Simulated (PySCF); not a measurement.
# Ways to converge the SCF of H3Se⁺, part 2 of 2

PySCF 2.14.0; each run moves one setting of the base script, with the edits that it forces. The steps go on from the part before.

### 6 Initial guess sap

Edit 4 changes initial guess: minao → sap.

File input.py:

```python
from pyscf import gto, dft

mol = gto.M(
    atom='Se 0 0 -0.0297; H 1.2352 0 0.7855; H -0.6176 1.0698 0.7855; H -0.6177 -1.0697 0.7855',
    basis='6-31g*',
    charge=1,
    spin=0,
    verbose=4,
)
mf = dft.RKS(mol, xc='r2scan')
mf.init_guess = 'sap'
mf.kernel()
mf.analyze()
print('orbital energies (hartree):', mf.mo_energy[..., max(0, mol.nelec[1]-3):mol.nelec[0]+3].round(4))
```

Command:

```
$ OMP_NUM_THREADS=1 python input.py
```

Output:

```text
[... 24 set-up lines left out, the same as in an earlier log ...]
initial guess = sap
[... 28 set-up lines left out, the same as in an earlier log ...]
Initial guess from superposition of atomic potentials (doi:10.1021/acs.jctc.8b01089)
This is the Gaussian fit version as described in doi:10.1063/5.0004046.
Found SAP basis sapgrasplarge
[... 1 set-up line left out, the same as in an earlier log ...]
WARN: SAP basis coefficients must be equal or closeto total electronic charge: -37.0 !≃ 36
Check fails with value 1.0
[... 1 set-up line left out, the same as in an earlier log ...]
  HOMO = -0.49924736180834  LUMO = -0.203652854104666  gap/eV = 8.04354
[... 1 set-up line left out, the same as in an earlier log ...]
init E= -2402.61811790774
  HOMO = -0.603340560307124  LUMO = -0.268437532140465  gap/eV = 9.11318
cycle= 1 E= -2402.65751507427  delta_E= -0.0394  |g|= 0.677  |ddm|= 0.799
  HOMO = -0.570186059625719  LUMO = -0.270285193210553  gap/eV = 8.16072
cycle= 2 E= -2402.66035032224  delta_E= -0.00284  |g|= 0.627  |ddm|= 0.666
  HOMO = -0.612827164996587  LUMO = -0.288376212561287  gap/eV = 8.82876
cycle= 3 E= -2402.70163334499  delta_E= -0.0413  |g|= 0.0521  |ddm|= 0.438
  HOMO = -0.603318909410892  LUMO = -0.281491825263728  gap/eV = 8.75736
cycle= 4 E= -2402.7024027847  delta_E= -0.000769  |g|= 0.00259  |ddm|= 0.0821
  HOMO = -0.603901520093176  LUMO = -0.281886548827122  gap/eV = 8.76247
cycle= 5 E= -2402.70240461418  delta_E= -1.83e-06  |g|= 0.0004  |ddm|= 0.00405
  HOMO = -0.603849297222073  LUMO = -0.281872833521273  gap/eV = 8.76143
cycle= 6 E= -2402.70240467765  delta_E= -6.35e-08  |g|= 3.46e-05  |ddm|= 0.000574
  HOMO = -0.603852068456196  LUMO = -0.281873831189209  gap/eV = 8.76147
cycle= 7 E= -2402.70240467811  delta_E= -4.57e-10  |g|= 1.16e-06  |ddm|= 6e-05
  HOMO = -0.603852471344596  LUMO = -0.28187407128469  gap/eV = 8.76148
Extra cycle  E= -2402.70240467811  delta_E= 4.55e-13  |g|= 1.32e-06  |ddm|= 3.6e-06
converged SCF energy = -2402.70240467811
**** SCF Summaries ****
Total Energy =                       -2402.702404678106177
Nuclear Repulsion Energy =              37.212652347058658
One-electron Energy =                -3406.747024099456667
Two-electron Energy =                  966.831967074291470
Two-electron Coulomb Energy =         1054.750660757518517
DFT Exchange-Correlation Energy =      -87.918693683227019
HOMO-LUMO gap [eV] =                     8.761478534132101
**** MO energy ****
MO #1   energy= -453.580982539428  occ= 2
MO #2   energy= -58.2259691470833  occ= 2
MO #3   energy= -52.246920631      occ= 2
MO #4   energy= -52.2469206072262  occ= 2
MO #5   energy= -52.2454471333045  occ= 2
MO #6   energy= -8.10645319237181  occ= 2
MO #7   energy= -6.02507971295746  occ= 2
MO #8   energy= -6.02507951680158  occ= 2
MO #9   energy= -6.01946810682767  occ= 2
MO #10  energy= -2.34423786317784  occ= 2
MO #11  energy= -2.34423780885612  occ= 2
MO #12  energy= -2.34029082031046  occ= 2
MO #13  energy= -2.34029048085988  occ= 2
MO #14  energy= -2.33815075233583  occ= 2
MO #15  energy= -1.01396986207909  occ= 2
MO #16  energy= -0.687026890114684 occ= 2
MO #17  energy= -0.68701471569044  occ= 2
MO #18  energy= -0.603852471344596 occ= 2
MO #19  energy= -0.28187407128469  occ= 0
MO #20  energy= -0.281859743159611 occ= 0
MO #21  energy= -0.209802055938614 occ= 0
MO #22  energy= 0.0264622034848679 occ= 0
MO #23  energy= 0.0264654741740833 occ= 0
MO #24  energy= 0.0533350680075682 occ= 0
MO #25  energy= 0.106305236664977  occ= 0
MO #26  energy= 0.187525375911116  occ= 0
MO #27  energy= 0.187526682040355  occ= 0
MO #28  energy= 0.221856977776229  occ= 0
MO #29  energy= 0.373053382127412  occ= 0
MO #30  energy= 0.373058220164491  occ= 0
MO #31  energy= 0.689177373419767  occ= 0
MO #32  energy= 0.816431680271877  occ= 0
MO #33  energy= 0.816467535170757  occ= 0
MO #34  energy= 3.90908112301787   occ= 0
MO #35  energy= 3.90908202214602   occ= 0
MO #36  energy= 3.91689568762497   occ= 0
MO #37  energy= 4.09876480228923   occ= 0
MO #38  energy= 4.09877556160619   occ= 0
 ** Mulliken pop on meta-lowdin orthogonal AOs  **
 ** Mulliken pop  **
pop of  0 Se 1s           2.00000
pop of  0 Se 2s           1.99998
pop of  0 Se 3s           1.99979
pop of  0 Se 4s           1.69028
pop of  0 Se 5s           0.00297
pop of  0 Se 2px          1.99999
pop of  0 Se 2py          1.99999
pop of  0 Se 2pz          2.00000
pop of  0 Se 3px          1.99991
pop of  0 Se 3py          1.99991
pop of  0 Se 3pz          1.99993
pop of  0 Se 4px          1.08743
pop of  0 Se 4py          1.08744
pop of  0 Se 4pz          1.50418
pop of  0 Se 5px          0.03227
pop of  0 Se 5py          0.03226
pop of  0 Se 5pz          0.01604
pop of  0 Se 3dxy         1.99964
pop of  0 Se 3dyz         1.99964
pop of  0 Se 3dz^2        1.99971
pop of  0 Se 3dxz         1.99964
pop of  0 Se 3dx2-y2      1.99964
pop of  0 Se 4dxy         0.00389
pop of  0 Se 4dyz         0.01261
pop of  0 Se 4dz^2        0.00250
pop of  0 Se 4dxz         0.01262
pop of  0 Se 4dx2-y2      0.00389
pop of  0 Se 5dxy         0.00030
pop of  0 Se 5dyz         0.00079
pop of  0 Se 5dz^2        0.00009
pop of  0 Se 5dxz         0.00079
pop of  0 Se 5dx2-y2      0.00030
pop of  1 H 1s            0.82680
pop of  1 H 2s            0.01039
pop of  2 H 1s            0.82679
pop of  2 H 2s            0.01039
pop of  3 H 1s            0.82680
pop of  3 H 2s            0.01039
 ** Mulliken atomic charges  **
charge of    0Se =      0.51156
charge of    1H =      0.16281
charge of    2H =      0.16282
charge of    3H =      0.16281

WARN: System has nonzero charge 1; the dipole moment is origin-dependent.
Location of origin: [0. 0. 0.]

Dipole moment(X, Y, Z, Debye): -0.00007,  0.00006,  1.93675
orbital energies (hartree): [-0.687  -0.687  -0.6039 -0.2819 -0.2819 -0.2098]
```

It took 3.7 s on 1 thread of Arm Neoverse N1, shared host.

Result: E(SCF) = -2402.702405 Eh (no change), 7 cycles.

### 7 Comparison

The summary covers parts 1 to 2.

| run | E(SCF) (hartree) | from base (eV) | cycles | gap (eV) |
| --- | --- | --- | --- | --- |
| base | -2402.702405 | 0 | 8 | 8.76 |
| DIIS space 20 | -2402.702405 | 0.0000 | 8 | 8.76 |
| point-group symmetry on | -2402.702405 | 0.0000 | 8 | 8.76 |
| cycle limit 8 | -2402.702405 | 0.0000 | 8 | 8.76 |
| initial guess sap | -2402.702405 | 0.0000 | 7 | 8.76 |

Wall time on 1 thread of Arm Neoverse N1, shared host, start-up included: base 4 s; DIIS space 20 4 s; point-group symmetry on 4 s; cycle limit 8 4 s; initial guess sap 3.7 s.

Distance from each run's final energy (log10 hartree) by cycle:

| run | cycle 1 | cycle 2 | cycle 3 | cycle 5 | cycle 8 | cycle 12 |
| --- | --- | --- | --- | --- | --- | --- |
| base | -2.0 | -2.4 | -4.2 | -6.2 | < -11 | done |
| DIIS space 20 | -2.0 | -2.4 | -4.2 | -6.2 | < -11 | done |
| point-group symmetry on | -2.0 | -2.4 | -4.2 | -6.2 | < -11 | done |
| cycle limit 8 | -2.0 | -2.4 | -4.2 | -6.2 | < -11 | done |
| initial guess sap | -1.3 | -1.4 | -3.1 | -7.2 | done | done |

In words: With DIIS space 20 or point-group symmetry on or cycle limit 8 or initial guess sap the SCF ends at the base energy. The cycles with DIIS space 20 repeat those of the base digit for digit, so the setting never acted.
